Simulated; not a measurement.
# BaTa3F: a trial structure relaxed

The task: take a trial cell of BaTa3F to zero force and stress.

Method: DFT PBE, scalar-relativistic, plane waves, PAW.

3 further runs of the same task are left out: 2 that didn't finish, 1 set aside as unsound or not needed.

### 1 The structure to begin with

It takes space group Pm-3m (No. 221, cubic). The conventional cell has a = 4.577 Å, b = 4.577 Å, c = 4.577 Å, α = 90.00°, β = 90.00°, γ = 90.00°. Ba (site symmetry m-3m) is surrounded by 12 Ta at 3.24 Å. Around Ta (site symmetry 4/mmm) lie 2 F at 2.29 Å. Around F (site symmetry m-3m) lie 6 Ta at 2.29 Å.

As a file:

```cif
data_structure
_symmetry_space_group_name_H-M 'P 1'
_symmetry_Int_Tables_number 1
_cell_length_a 4.5766
_cell_length_b 4.5766
_cell_length_c 4.5766
_cell_angle_alpha 90.000
_cell_angle_beta 90.000
_cell_angle_gamma 90.000
_cell_volume 95.86
loop_
_atom_site_label
_atom_site_type_symbol
_atom_site_fract_x
_atom_site_fract_y
_atom_site_fract_z
_atom_site_occupancy
Ba1 Ba 0.50000 0.50000 0.50000 1
Ta1 Ta 0.50000 0.00000 0.00000 1
Ta2 Ta 0.00000 0.00000 0.50000 1
Ta3 Ta 0.00000 0.50000 0.00000 1
F1 F 0.00000 0.00000 0.00000 1
```

The cell is invented: species swapped into a database cell of RbAuBr3 (Pm-3m, No. 221), with Ba on the Rb sites, F on the Au sites and Ta on the Br sites. The dimensions are guesses.

### 2 The guess as it stands, on a coarse mesh

The input, input.yaml:

```yaml
crystal:
  lattice:
    - [4.57656156, 0.0, 0.0]
    - [0.0, 4.57656156, 0.0]
    - [0.0, 0.0, 4.57656156]
  atoms:
    - { symbol: Ba, position: [0.5, 0.5, 0.5] }
    - { symbol: Ta, position: [0.5, 0.0, 0.0] }
    - { symbol: Ta, position: [0.0, 0.0, 0.5] }
    - { symbol: Ta, position: [0.0, 0.5, 0.0] }
    - { symbol: F, position: [0.0, 0.0, 0.0] }
basis:
  ecutwfc: 420
kpoints:
  mp_grid: { grid: [4, 4, 4] }
hamiltonian:
  xc: pbe
scf:
  occupations: { method: gaussian, width: 0.1 }
  lower_state_search: "off"
output:
  forces: true
  stress: true
  eigenvalues: true
```

Started as:

```sh
> dft run input.yaml --threads 1 --pin off --max-ram 2048MiB --backend cpu --events-out ev --progress --plain --runs-dir out
```

Log (excerpt; [...] marks lines left out):

```text
Warning: RAYON_NUM_THREADS=1 ignored (pool sized by the plan → 1); use --threads N
[...]
Pseudopotentials: kind: paw
Pseudopotential: Ba, paw, valence charge 10, recommended cutoff 420 eV (normal), Ba.paw
Pseudopotential: Ta, paw, valence charge 13, recommended cutoff 420 eV (normal), Ta.paw
Pseudopotential: F, paw, valence charge 7, recommended cutoff 420 eV (normal), F.paw
Functional definition: PBE
[...]
Crystal: 5 atoms, lattice volume = 95.856 Å³
Basis set: ecut = 420 eV, 1863 PW (Γ), exchange–correlation on 64×64×64 points (8 copies of the dense FFT grid, shifted against one another)
Bands: 34, of which v1, the nominal top of the filled ones, is band 28 counted from 1 (27 counted from 0)
Symmetry: 48 space group operations
Space group: Pm-3m (ITA 221), of the structure as read, at distance tolerance 4.6e-5 Å
k-points: 10 of 64
[...]
SCF iter   1: F=—  HF=-36547.832825 eV  |F-HF|=—  |Δ(HF+E_count)|=         —  Δρ=1.23e-2  dr2=1.88e-1  ethr=1.77e-3  ⟨swp⟩=5.2  Hψ=1428  notcnv=0
[...]
SCF iter   7: F=-36547.784960 eV  HF=-36547.784960 eV  |F-HF|=6.95e-8  |Δ(HF+E_count)|=   3.37e-8  Δρ=1.02e-5  dr2=9.39e-8  ethr=1.79e-10  ⟨swp⟩=7.1  Hψ=1682  notcnv=0
[...]
SCF converged after 7 iterations
Free energy (F): -36547.784960 eV
[...]
E sigma→0 (E₀):  -36547.772045 eV
Entropy (-TS):   -0.025832 eV (-5.166 meV/atom)
Fermi energy:    15.894469 eV
[...]
--- Forces (eV/Å), atoms counted from 1 ---
  atom   1  Ba     0.00000000    -0.00000000     0.00000000
  atom   2  Ta    -0.00000000    -0.00000000     0.00000000
  atom   3  Ta     0.00000000     0.00000000     0.00000000
  atom   4  Ta     0.00000000     0.00000000    -0.00000000
  atom   5  F     -0.00000000     0.00000000    -0.00000000
[...]
--- Stress (GPa, compression-positive) ---
        3.285855      -0.000000       0.000000
       -0.000000       3.285855       0.000000
        0.000000       0.000000       3.285855
  P = ⅓ Tr σ = 3.2859 GPa (32.859 kbar)
--- Band table (eV; the first three rows and the last of 10) ---
[...]
```

It took 2.4 s on 1 thread of Arm Neoverse V1, shared host; peak memory 0.35 GiB.

The probe gives pressure 3.3 GPa, largest force 0.00 eV/Å, gap on this mesh none (metal). The relaxation goes to the converged mesh at once.

### 3 Spin check on a coarse mesh

The input, input.yaml:

```yaml
crystal:
  lattice:
    - [4.57656156, 0.0, 0.0]
    - [0.0, 4.57656156, 0.0]
    - [0.0, 0.0, 4.57656156]
  atoms:
    - { symbol: Ba, position: [0.5, 0.5, 0.5] }
    - { symbol: Ta, position: [0.5, 0.0, 0.0], spin: 1.0 }
    - { symbol: Ta, position: [0.0, 0.0, 0.5], spin: 1.0 }
    - { symbol: Ta, position: [0.0, 0.5, 0.0], spin: 1.0 }
    - { symbol: F, position: [0.0, 0.0, 0.0] }
basis:
  ecutwfc: 420
kpoints:
  mp_grid: { grid: [4, 4, 4] }
hamiltonian:
  xc: pbe
scf:
  occupations: { method: gaussian, width: 0.1 }
  lower_state_search: "off"
output:
  forces: true
  stress: true
  eigenvalues: true
  populations: true
magnetization:
  spin_polarized: true
```

Started as:

```sh
> dft run input.yaml --threads 1 --pin off --max-ram 2048MiB --backend cpu --events-out ev --progress --plain --runs-dir out
```

Log (excerpt; [...] marks lines left out):

```text
[...]
SCF converged after 15 iterations
Magnetization: 0.0000 μB (28.0000 up, 28.0000 down)
Absolute magnetization: 0.0000 μB (∫|ρ↑−ρ↓|, with the PAW one-centre terms)
Spin contamination: 0.0000 ħ² per cell (⟨S²⟩ above its minimum at these occupations)
Per-site moments (μB) at R_I (Å): [(-9.112768222882093e-8, 1.334898556857395), (7.506320139153085e-7, 0.9439158217500001), (7.506320137792362e-7, 0.9439158217500001), (7.506320138297544e-7, 0.9439158217500001), (2.582102793875584e-7, 0.9439158217500001)]
Free energy (F): -36547.784960 eV
[...]
E sigma→0 (E₀):  -36547.772046 eV
Entropy (-TS):   -0.025830 eV (-5.166 meV/atom)
Fermi energy:    15.894485 eV
[...]
--- Forces (eV/Å), atoms counted from 1 ---
  atom   1  Ba     0.00000000     0.00000000     0.00000000
  atom   2  Ta    -0.00000000    -0.00000000     0.00000000
  atom   3  Ta     0.00000000     0.00000000     0.00000000
  atom   4  Ta     0.00000000     0.00000000     0.00000000
  atom   5  F     -0.00000000    -0.00000000     0.00000000
[...]
--- Stress (GPa, compression-positive) ---
        3.286074      -0.000000       0.000000
       -0.000000       3.286074       0.000000
        0.000000       0.000000       3.286074
  P = ⅓ Tr σ = 3.2861 GPa (32.861 kbar)
--- Band table (eV; the first three rows and the last of 20) ---
[...]
--- Löwdin populations: 5 sites ---
  site symbol       q [e]    m [muB]
     0     Ba      8.4388     0.0000
     1     Ta     13.1047     0.0000
     2     Ta     13.1047     0.0000
     3     Ta     13.1047     0.0000
     4      F      7.3054     0.0000
  spilling = 0.016815 (of n_electrons = 56.000000)
```

Run time: 9.1 s. Hardware: 1 thread of Arm Neoverse V1, shared host; peak memory 0.37 GiB.

By site:

```
atom  Löwdin electrons
 Ba1              8.44
 Ta2             13.10
 Ta3             13.10
 Ta4             13.10
  F5              7.31
```

The Löwdin counts miss 0.94 of the 56 electrons, which the atomic orbitals do not span, so they are no charges.

The same cell is solved with trial moments on Ta. The largest site moment that stays is 0.00 μB and the cell's total 0.00 μB. The workflow keeps spin only above 0.25 μB on a site, so the next run goes without spin.

(Part 1 of 2 ends here.)
